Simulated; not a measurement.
# Tl3S: energies, forces and stress near the listed structure

A set of self-consistent runs on Tl3S under moves of single atoms, distortions along a subgroup's directions, swapped elements, distortions that keep the symmetry, other functionals, to map its energy surface near the listed cell.

Method: DFT PBE, scalar-relativistic, plane waves, PAW.

### Step 1. The system as given

Symmetry: I4/mmm, No. 139, tetragonal system. Conventional cell: a = 4.702 Å, b = 4.702 Å, c = 10.286 Å, α = 90.00°, β = 90.00°, γ = 90.00°. Tl (site symmetry -4m2) has 8 Tl at 3.32 to 3.48 Å and 4 S at 3.48 Å as nearest neighbours. Around Tl (site symmetry 4/mmm) lie 4 S at 3.32 Å and 8 Tl at 3.48 Å. S (site symmetry 4/mmm) is surrounded by 12 Tl at 3.32 to 3.48 Å.

As a file:

```
Tl S
1.0
    -2.35097    2.35097    5.14280
     2.35097   -2.35097    5.14280
     2.35097    2.35097   -5.14280
Tl S
3 1
Cartesian
  0.0000 2.3510 2.5714
  2.3510 0.0000 2.5714
  0.0000 0.0000 5.1428
  0.0000 0.0000 0.0000
```

The structure comes from the Materials Project (structure only).

### Step 2. Strain and moves within the space group

What differs from the listed cell: strain xx, yy, zz, yz, xz, xy = -1.1, -1.1, +0.4, +0.0, +0.0, +0.0 %.

Input file input.yaml:

```yaml
crystal:
  lattice:
    - [-2.3252738979, 2.3252738979, 5.1637322001]
    - [2.3252738979, -2.3252738979, 5.1637322001]
    - [2.3252738979, 2.3252738979, -5.1637322001]
  atoms:
    - { symbol: Tl, position: [0.75, 0.25, 0.5] }
    - { symbol: Tl, position: [0.25, 0.75, 0.5] }
    - { symbol: Tl, position: [0.5, 0.5, 0.0] }
    - { symbol: S, position: [0.0, 0.0, 0.0] }
basis:
  ecutwfc: 420
kpoints:
  mp_grid: { grid: [12, 12, 12] }
hamiltonian:
  xc: pbe
scf:
  occupations: { method: gaussian, width: 0.1 }
output:
  forces: true
  stress: true
  eigenvalues: true
  populations: true
```

Log (excerpt; [...] marks lines left out):

```text
Warning: RAYON_NUM_THREADS=1 ignored (pool sized by the plan → 1); use --threads N
[...]
Pseudopotentials: kind: paw
Pseudopotential: Tl, paw, valence charge 13, recommended cutoff 420 eV (normal), Tl.paw
Pseudopotential: S, paw, valence charge 6, recommended cutoff 420 eV (normal), S.paw
Functional definition: PBE
[...]
Crystal: 4 atoms, lattice volume = 111.679 Å³
Basis set: ecut = 420 eV, 2185 PW (Γ), exchange–correlation on 90×90×90 points (8 copies of the dense FFT grid, shifted against one another)
Bands: 27, of which v1, the nominal top of the filled ones, is band 23 counted from 1 (22 counted from 0)
Symmetry: 16 space group operations
Space group: I4/mmm (ITA 139), of the structure as read, at distance tolerance 4.8e-5 Å
k-points: 163 of 1728
[...]
SCF iter   1: F=—  HF=-35234.944846 eV  |F-HF|=—  |Δ(HF+E_count)|=         —  Δρ=1.63e-3  dr2=8.79e-3  ethr=1.77e-3  ⟨swp⟩=6.1  Hψ=19218  notcnv=0
[...]
SCF iter   7: F=-35234.939840 eV  HF=-35234.939840 eV  |F-HF|=2.47e-10  |Δ(HF+E_count)|=   1.05e-7  Δρ=2.47e-6  dr2=1.29e-8  ethr=2.22e-10  ⟨swp⟩=5.6  Hψ=17935  notcnv=0
[...]
SCF converged after 7 iterations
Free energy (F): -35234.939840 eV
[...]
E sigma→0 (E₀):  -35234.937428 eV
Entropy (-TS):   -0.004824 eV (-1.206 meV/atom)
Fermi energy:    8.768672 eV
[...]
--- Forces (eV/Å), atoms counted from 1 ---
  atom   1  Tl     0.00000000     0.00000000     0.00000000
  atom   2  Tl     0.00000000     0.00000000     0.00000000
  atom   3  Tl     0.00000000     0.00000000    -0.00000000
  atom   4  S      0.00000000    -0.00000000     0.00000000
[...]
--- Stress (GPa, compression-positive) ---
        0.833441       0.000000      -0.000000
        0.000000       0.833441      -0.000000
       -0.000000       0.000000       0.321204
  P = ⅓ Tr σ = 0.6627 GPa (6.627 kbar)
--- Band table (eV; the first three rows and the last of 163) ---
  k-point 0: bands = ["-3.3201", "-3.2856", "-3.0714", "-2.9720", "-2.8550", "-2.8550", "-2.7380", "-2.7380", "-2.5399", "-2.5373", "-2.4937", "-2.4339", "-2.4118", "-2.3774", "-2.3774", "-2.2417", "0.8058", "4.9075", "5.6559", "5.9124", "6.8280", "6.8280", "9.1751", "9.1751", "9.4664", [...]
--- Löwdin populations: 4 sites ---
  site symbol       q [e]
     0     Tl     12.8521
     1     Tl     12.8521
     2     Tl     12.8568
     3      S      6.3548
  spilling = 0.001873 (of n_electrons = 45.000000)
```

It took 7.7 s on 1 thread of an x86-64 CPU, shared host; peak memory 0.67 GiB.

Site by site:

| atom | Löwdin electrons |
| --- | --- |
| Tl1 | 12.85 |
| Tl2 | 12.85 |
| Tl3 | 12.86 |
| S4 | 6.35 |

### Step 3. A single atom displaced

Against the listed cell: atom 2 (Tl) moved by 0.04 Å.

Input file input.yaml:

```yaml
crystal:
  lattice:
    - [-2.35097, 2.35097, 5.142801]
    - [2.35097, -2.35097, 5.142801]
    - [2.35097, 2.35097, -5.142801]
  atoms:
    - { symbol: Tl, position: [0.75, 0.25, 0.5] }
    - { symbol: Tl, position: [0.25, 0.7595705177, 0.5095705177] }
    - { symbol: Tl, position: [0.5, 0.5, 0.0] }
    - { symbol: S, position: [0.0, 0.0, 0.0] }
basis:
  ecutwfc: 420
kpoints:
  mp_grid: { grid: [12, 12, 12] }
hamiltonian:
  xc: pbe
scf:
  occupations: { method: gaussian, width: 0.1 }
output:
  forces: true
  stress: true
  eigenvalues: true
```

Log (excerpt; [...] marks lines left out):

```text
Warning: RAYON_NUM_THREADS=1 ignored (pool sized by the plan → 1); use --threads N
[...]
[... 4 set-up lines as earlier in the session ...]
[...]
Crystal: 4 atoms, lattice volume = 113.698 Å³
Basis set: ecut = 420 eV, 2217 PW (Γ), exchange–correlation on 90×90×90 points (8 copies of the dense FFT grid, shifted against one another)
Bands: 27, of which v1, the nominal top of the filled ones, is band 23 counted from 1 (22 counted from 0)
Symmetry: 2 space group operations
Space group: Cm (ITA 8), of the structure as read, at distance tolerance 4.8e-5 Å
k-points: 476 of 1728 (time reversal used)
[...]
SCF converged after 7 iterations
Free energy (F): -35234.944366 eV
[...]
E sigma→0 (E₀):  -35234.941725 eV
Entropy (-TS):   -0.005282 eV (-1.321 meV/atom)
Fermi energy:    8.539259 eV
[...]
--- Forces (eV/Å), atoms counted from 1 ---
  atom   1  Tl     0.08505042     0.00000000    -0.00051739
  atom   2  Tl    -0.09480143     0.00000000    -0.00111522
  atom   3  Tl     0.01602738     0.00000000     0.00173384
  atom   4  S     -0.00627471     0.00000000    -0.00010120
[...]
--- Stress (GPa, compression-positive) ---
        0.105502       0.000000       0.100518
        0.000000       0.116490       0.000000
        0.100518       0.000000      -0.020168
  P = ⅓ Tr σ = 0.0673 GPa (0.673 kbar)
--- Band table (eV; the first three rows and the last of 476) ---
  k-point 0: bands = ["-3.4790", "-3.4564", "-3.2529", "-3.1519", "-3.0558", "-3.0552", "-2.9723", "-2.9712", "-2.7864", "-2.7590", "-2.7344", "-2.6726", "-2.6687", "-2.6176", "-2.6170", "-2.4892", "0.6180", "4.6884", "5.5428", "5.5543", "6.6393", "6.6395", "8.9538", "8.9591", "9.2189", [...]
[...]
```

Wall time 30 s (1 thread of an x86-64 CPU, shared host); peak memory 1.3 GiB.

### Step 4. Another functional, on a distorted cell: PBEsol

The change: strain xx, yy, zz, yz, xz, xy = +3.6, +3.6, +2.1, +0.0, +0.0, +0.0 %.

Input file input.yaml:

```yaml
crystal:
  lattice:
    - [-2.435369823, 2.435369823, 5.2502855409]
    - [2.435369823, -2.435369823, 5.2502855409]
    - [2.435369823, 2.435369823, -5.2502855409]
  atoms:
    - { symbol: Tl, position: [0.75, 0.25, 0.5] }
    - { symbol: Tl, position: [0.25, 0.75, 0.5] }
    - { symbol: Tl, position: [0.5, 0.5, 0.0] }
    - { symbol: S, position: [0.0, 0.0, 0.0] }
basis:
  ecutwfc: 420
kpoints:
  mp_grid: { grid: [12, 12, 12] }
hamiltonian:
  xc: pbesol
scf:
  occupations: { method: gaussian, width: 0.1 }
output:
  forces: true
  stress: true
  eigenvalues: true
```

Log (excerpt; [...] marks lines left out):

```text
Warning: RAYON_NUM_THREADS=1 ignored (pool sized by the plan → 1); use --threads N
[...]
[... 3 set-up lines as earlier in the session ...]
Functional definition: PBEsol
[...]
Crystal: 4 atoms, lattice volume = 124.558 Å³
Basis set: ecut = 420 eV, 2453 PW (Γ), exchange–correlation on 90×90×90 points (8 copies of the dense FFT grid, shifted against one another)
Bands: 27, of which v1, the nominal top of the filled ones, is band 23 counted from 1 (22 counted from 0)
[... 1 set-up line as earlier in the session ...]
Space group: I4/mmm (ITA 139), of the structure as read, at distance tolerance 5.0e-5 Å
k-points: 163 of 1728
[...]
SCF iter   1: F=—  HF=-34772.036598 eV  |F-HF|=—  |Δ(HF+E_count)|=         —  Δρ=6.18e-3  dr2=1.33e-1  ethr=1.77e-3  ⟨swp⟩=5.9  Hψ=18526  notcnv=0
[...]
SCF converged after 7 iterations
Free energy (F): -34772.007970 eV
[...]
E sigma→0 (E₀):  -34772.005014 eV
Entropy (-TS):   -0.005912 eV (-1.478 meV/atom)
Fermi energy:    7.232847 eV
[...]
--- Forces (eV/Å), atoms counted from 1 ---
  atom   1  Tl     0.00000000     0.00000000     0.00000000
  atom   2  Tl     0.00000000     0.00000000     0.00000000
  atom   3  Tl    -0.00000000     0.00000000    -0.00000000
  atom   4  S     -0.00000000     0.00000000     0.00000000
[...]
--- Stress (GPa, compression-positive) ---
       -4.723589       0.000000      -0.000000
        0.000000      -4.723589       0.000000
       -0.000000      -0.000000      -4.476976
  P = ⅓ Tr σ = -4.6414 GPa (-46.414 kbar)
--- Band table (eV; the first three rows and the last of 163) ---
  k-point 0: bands = ["-4.5197", "-4.4435", "-4.3488", "-4.2001", "-4.2001", "-4.1940", "-4.1537", "-4.1537", "-4.0036", "-3.9723", "-3.9375", "-3.9070", "-3.9040", "-3.8615", "-3.8615", "-3.7714", "-0.4840", "3.2501", "3.8880", "4.6316", "5.5752", "5.5752", "7.7052", "7.7052", "7.8743", [...]
[...]
```

Wall time 6.6 s (1 thread of an x86-64 CPU, shared host); peak memory 0.73 GiB.

### Step 5. Strain and moves within a subgroup

What differs from the listed cell: strain xx, yy, zz, yz, xz, xy = +1.4, +1.4, +3.2, -0.2, +0.2, +4.0 %; atoms moved by 0.06 Å root mean square, at most 0.09 Å.

Input file input.yaml:

```yaml
crystal:
  lattice:
    - [-2.2771685132, 2.2771685132, 5.2959875286]
    - [2.301956814, -2.301956814, 5.3186508794]
    - [2.4652461132, 2.490034414, -5.307319204]
  atoms:
    - { symbol: Tl, position: [0.7450480041, 0.2450480041, 0.4900960081] }
    - { symbol: Tl, position: [0.2513774895, 0.7513774895, 0.5027549789] }
    - { symbol: Tl, position: [0.5138881239, 0.5138881239, 0.0277762479] }
    - { symbol: S, position: [-0.0103136175, -0.0103136175, -0.0206272349] }
basis:
  ecutwfc: 420
kpoints:
  mp_grid: { grid: [10, 10, 10] }
hamiltonian:
  xc: pbe
scf:
  occupations: { method: gaussian, width: 0.1 }
output:
  forces: true
  stress: true
  eigenvalues: true
  populations: true
```

Log (excerpt; [...] marks lines left out):

```text
Warning: RAYON_NUM_THREADS=1 ignored (pool sized by the plan → 1); use --threads N
[...]
[... 4 set-up lines as earlier in the session ...]
[...]
Crystal: 4 atoms, lattice volume = 120.426 Å³
Basis set: ecut = 420 eV, 2363 PW (Γ), exchange–correlation on 90×90×90 points (8 copies of the dense FFT grid, shifted against one another)
Bands: 27, of which v1, the nominal top of the filled ones, is band 23 counted from 1 (22 counted from 0)
[... 1 set-up line as earlier in the session ...]
Space group: C2 (ITA 5), of the structure as read, at distance tolerance 4.9e-5 Å
k-points: 282 of 1000 (time reversal used)
[...]
Fermi energy:    7.833903 eV
[...]
--- Forces (eV/Å), atoms counted from 1 ---
  atom   1  Tl     0.05478017     0.05478017     0.00000000
  atom   2  Tl     0.00611566     0.00611566    -0.00000000
  atom   3  Tl    -0.00136050    -0.00136050    -0.00000000
  atom   4  S     -0.05952910    -0.05952910     0.00000000
[...]
--- Stress (GPa, compression-positive) ---
       -0.987687      -1.371520       0.030960
       -1.371520      -0.987687      -0.030960
        0.030960      -0.030960      -1.757937
  P = ⅓ Tr σ = -1.2444 GPa (-12.444 kbar)
--- Band table (eV; the first three rows and the last of 282) ---
  k-point 0: bands = ["-4.2016", "-4.0261", "-3.9667", "-3.8382", "-3.7855", "-3.7333", "-3.6970", "-3.6077", "-3.5202", "-3.4857", "-3.3995", "-3.3668", "-3.3439", "-3.3251", "-3.2929", "-3.2532", "0.0006", "3.7950", "4.7183", "4.9971", "5.8985", "6.2385", "7.9527", "8.5236", "8.6054", [...]
--- Löwdin populations: 4 sites ---
  site symbol       q [e]
     0     Tl     12.8467
     1     Tl     12.8468
     2     Tl     12.8529
     3      S      6.3763
  spilling = 0.001718 (of n_electrons = 45.000000)
```

Run time: 20 s. Hardware: 1 thread of an x86-64 CPU, shared host; peak memory 0.93 GiB.

Per atom:

| atom | Löwdin electrons |
| --- | --- |
| Tl1 | 12.85 |
| Tl2 | 12.85 |
| Tl3 | 12.85 |
| S4 | 6.38 |

### Step 6. A distortion that keeps the symmetry

The change: strain xx, yy, zz, yz, xz, xy = +1.0, +1.0, +4.0, +0.0, +0.0, +0.0 %.

Input file input.yaml:

```yaml
crystal:
  lattice:
    - [-2.3733747441, 2.3733747441, 5.3460959235]
    - [2.3733747441, -2.3733747441, 5.3460959235]
    - [2.3733747441, 2.3733747441, -5.3460959235]
  atoms:
    - { symbol: Tl, position: [0.75, 0.25, 0.5] }
    - { symbol: Tl, position: [0.25, 0.75, 0.5] }
    - { symbol: Tl, position: [0.5, 0.5, 0.0] }
    - { symbol: S, position: [0.0, 0.0, 0.0] }
basis:
  ecutwfc: 420
kpoints:
  mp_grid: { grid: [12, 12, 12] }
hamiltonian:
  xc: pbe
scf:
  occupations: { method: gaussian, width: 0.1 }
output:
  forces: true
  stress: true
  eigenvalues: true
```

Log (excerpt; [...] marks lines left out):

```text
Warning: RAYON_NUM_THREADS=1 ignored (pool sized by the plan → 1); use --threads N
[...]
[... 4 set-up lines as earlier in the session ...]
[...]
Crystal: 4 atoms, lattice volume = 120.456 Å³
Basis set: ecut = 420 eV, 2393 PW (Γ), exchange–correlation on 90×90×90 points (8 copies of the dense FFT grid, shifted against one another)
Bands: 27, of which v1, the nominal top of the filled ones, is band 23 counted from 1 (22 counted from 0)
[... 1 set-up line as earlier in the session ...]
Space group: I4/mmm (ITA 139), of the structure as read, at distance tolerance 4.9e-5 Å
k-points: 163 of 1728
[...]
SCF iter   1: F=—  HF=-35234.912586 eV  |F-HF|=—  |Δ(HF+E_count)|=         —  Δρ=1.44e-3  dr2=7.16e-3  ethr=1.77e-3  ⟨swp⟩=5.9  Hψ=18534  notcnv=0
[...]
SCF converged after 7 iterations
Free energy (F): -35234.908103 eV
[...]
E sigma→0 (E₀):  -35234.905967 eV
Entropy (-TS):   -0.004272 eV (-1.068 meV/atom)
Fermi energy:    7.800566 eV
[...]
--- Forces (eV/Å), atoms counted from 1 ---
  atom   1  Tl     0.00000000    -0.00000000    -0.00000000
  atom   2  Tl    -0.00000000     0.00000000     0.00000000
  atom   3  Tl     0.00000000    -0.00000000     0.00000000
  atom   4  S      0.00000000    -0.00000000     0.00000000
[...]
--- Stress (GPa, compression-positive) ---
       -1.271592       0.000000       0.000000
        0.000000      -1.271592      -0.000000
        0.000000      -0.000000      -1.952336
  P = ⅓ Tr σ = -1.4985 GPa (-14.985 kbar)
--- Band table (eV; the first three rows and the last of 163) ---
  k-point 0: bands = ["-4.1608", "-4.0274", "-3.9659", "-3.7869", "-3.7814", "-3.7814", "-3.6522", "-3.6522", "-3.5164", "-3.4921", "-3.3941", "-3.3729", "-3.3437", "-3.3437", "-3.3258", "-3.2683", "-0.0192", "3.7587", "4.7106", "4.9803", "6.0810", "6.0810", "8.2617", "8.2617", "8.5087", [...]
[...]
```

It took 6.4 s on 1 thread of an x86-64 CPU, shared host; peak memory 0.72 GiB.

### Step 7. Substitution of an element: Tl → Sc, probe on a coarse mesh

The change: Sc takes all sites of Tl, and lengths are scaled by 1.083 as a first guess of the size; strain xx, yy, zz, yz, xz, xy = +1.0, +1.0, +1.0, +0.0, +0.0, +0.0 %.

Input file input.yaml:

```yaml
crystal:
  lattice:
    - [-2.5719964445, 2.5719964445, 5.626301436]
    - [2.5719964445, -2.5719964445, 5.626301436]
    - [2.5719964445, 2.5719964445, -5.626301436]
  atoms:
    - { symbol: Sc, position: [0.75, 0.25, 0.5] }
    - { symbol: Sc, position: [0.25, 0.75, 0.5] }
    - { symbol: Sc, position: [0.5, 0.5, 0.0] }
    - { symbol: S, position: [0.0, 0.0, 0.0] }
basis:
  ecutwfc: 420
kpoints:
  mp_grid: { grid: [6, 6, 6] }
hamiltonian:
  xc: pbe
scf:
  occupations: { method: gaussian, width: 0.1 }
output:
  forces: true
  stress: true
  eigenvalues: true
```

Log (excerpt; [...] marks lines left out):

```text
[...]
SCF converged after 8 iterations
Free energy (F): -7306.991056 eV
[...]
E sigma→0 (E₀):  -7306.957456 eV
Entropy (-TS):   -0.067199 eV (-16.800 meV/atom)
Fermi energy:    4.613594 eV
[...]
--- Forces (eV/Å), atoms counted from 1 ---
  atom   1  Sc     0.00000000     0.00000000     0.00000000
  atom   2  Sc    -0.00000000    -0.00000000     0.00000000
  atom   3  Sc     0.00000000     0.00000000    -0.00000000
  atom   4  S      0.00000000     0.00000000    -0.00000000
[...]
--- Stress (GPa, compression-positive) ---
      -12.330483      -0.000000       0.000000
       -0.000000     -12.330483       0.000000
        0.000000      -0.000000      -9.741558
  P = ⅓ Tr σ = -11.4675 GPa (-114.675 kbar)
--- Band table (eV; the first three rows and the last of 30) ---
  k-point 0: bands = ["-46.3934", "-46.1882", "-46.1797", "-25.0514", "-25.0514", "-24.8660", "-24.8479", "-24.7629", "-24.7345", "-24.7345", "-24.6787", "-24.6787", "-7.2042", "1.4962", "2.1935", "2.3648", "2.3648", "4.2425", "4.2829", "4.5095", "4.7358", "4.9550", "4.9550", "5.4638"]
[...]
```

Run time: 1.9 s. Hardware: 1 thread of an x86-64 CPU, shared host; peak memory 0.49 GiB.

### Step 8. Substitution of an element: Tl → Sc

input.yaml, as its differences from that of step 7:

```diff
@@ -13,3 +13,3 @@
 kpoints:
-  mp_grid: { grid: [6, 6, 6] }
+  mp_grid: { grid: [12, 12, 12] }
 hamiltonian:
@@ -22 +22,2 @@
   eigenvalues: true
+  populations: true
```

Log (excerpt; [...] marks lines left out):

```text
Warning: RAYON_NUM_THREADS=1 ignored (pool sized by the plan → 1); use --threads N
[...]
[... 1 set-up line as earlier in the session ...]
Pseudopotential: Sc, paw, valence charge 11, recommended cutoff 420 eV (normal), Sc.paw
[... 2 set-up lines as earlier in the session ...]
[...]
Crystal: 4 atoms, lattice volume = 148.876 Å³
Basis set: ecut = 420 eV, 2923 PW (Γ), exchange–correlation on 90×90×90 points (8 copies of the dense FFT grid, shifted against one another)
Bands: 24, of which v1, the nominal top of the filled ones, is band 20 counted from 1 (19 counted from 0)
[... 1 set-up line as earlier in the session ...]
Space group: I4/mmm (ITA 139), of the structure as read, at distance tolerance 5.3e-5 Å
k-points: 163 of 1728
[...]
SCF iter   1: F=—  HF=-7307.025005 eV  |F-HF|=—  |Δ(HF+E_count)|=         —  Δρ=7.74e-3  dr2=2.87e-1  ethr=1.77e-3  ⟨swp⟩=5.1  Hψ=16930  notcnv=0
[...]
Fermi energy:    4.615605 eV
[...]
--- Forces (eV/Å), atoms counted from 1 ---
  atom   1  Sc     0.00000000     0.00000000     0.00000000
  atom   2  Sc     0.00000000     0.00000000     0.00000000
  atom   3  Sc     0.00000000     0.00000000    -0.00000000
  atom   4  S      0.00000000     0.00000000     0.00000000
[...]
--- Stress (GPa, compression-positive) ---
      -12.333062       0.000000       0.000000
        0.000000     -12.333062       0.000000
        0.000000       0.000000      -9.719856
  P = ⅓ Tr σ = -11.4620 GPa (-114.620 kbar)
--- Band table (eV; the first three rows and the last of 163) ---
  k-point 0: bands = ["-46.3973", "-46.1879", "-46.1793", "-25.0537", "-25.0537", "-24.8656", "-24.8470", "-24.7689", "-24.7346", "-24.7346", "-24.6788", "-24.6788", "-7.2042", "1.4953", "2.1927", "2.3654", "2.3654", "4.2419", "4.2820", "4.5088", "4.7347", "4.9530", "4.9530", "5.4641"]
[...]
--- Löwdin populations: 4 sites ---
  site symbol       q [e]
     0     Sc     10.6136
     1     Sc     10.6136
     2     Sc     10.4907
     3      S      6.7614
  spilling = 0.013352 (of n_electrons = 39.000000)
```

Wall time 10 s (1 thread of an x86-64 CPU, shared host); peak memory 0.74 GiB.

Site by site:

| atom | Löwdin electrons |
| --- | --- |
| Sc1 | 10.61 |
| Sc2 | 10.61 |
| Sc3 | 10.49 |
| S4 | 6.76 |

The Löwdin counts miss 0.52 of the 39 electrons, which the atomic orbitals do not span, so they are no charges.

### Step 9. Results

| step | case | energy (meV/atom) | pressure (GPa) | largest force (eV/Å) | gap on the mesh (eV) |
| --- | --- | --- | --- | --- | --- |
| 2 | strain and moves within the space group | +0.0 | 0.7 | 0.00 | 0.00 |
| 3 | a single atom displaced | -1.1 | 0.1 | 0.09 | 0.00 |
| 4 | another functional, on a distorted cell: PBEsol | n/a | -4.6 | 0.00 | 0.00 |
| 5 | strain and moves within a subgroup | +17.4* | -1.2 | 0.08 | 0.00 |
| 6 | a distortion that keeps the symmetry | +7.9 | -1.5 | 0.00 | 0.00 |
| 8 | substitution of an element: Tl → Sc | n/a | -11.5 | 0.00 | 0.00 |

Energies are counted from step 2, with the smearing taken to zero; a star marks another k mesh, which blurs the difference by a few meV. Other atoms or functionals have another zero of energy (n/a). A gap of 0.00 means a metal on the mesh.

In words: Among the distorted cells of the listed formula and level the largest force, 0.09 eV/Å, acts on Tl2 in step 3. In these cells pressure follows the volume: 0.7 GPa in the smallest cell, -1.5 GPa in the largest. The distorted cells of the listed formula and level are metallic on the mesh. After the swap in step 8 the pressure is -11.5 GPa, so the guessed size was too large. Spin-orbit coupling is left out, which matters for the bands of Tl. Metallic runs without spin could have a lower magnetic solution.
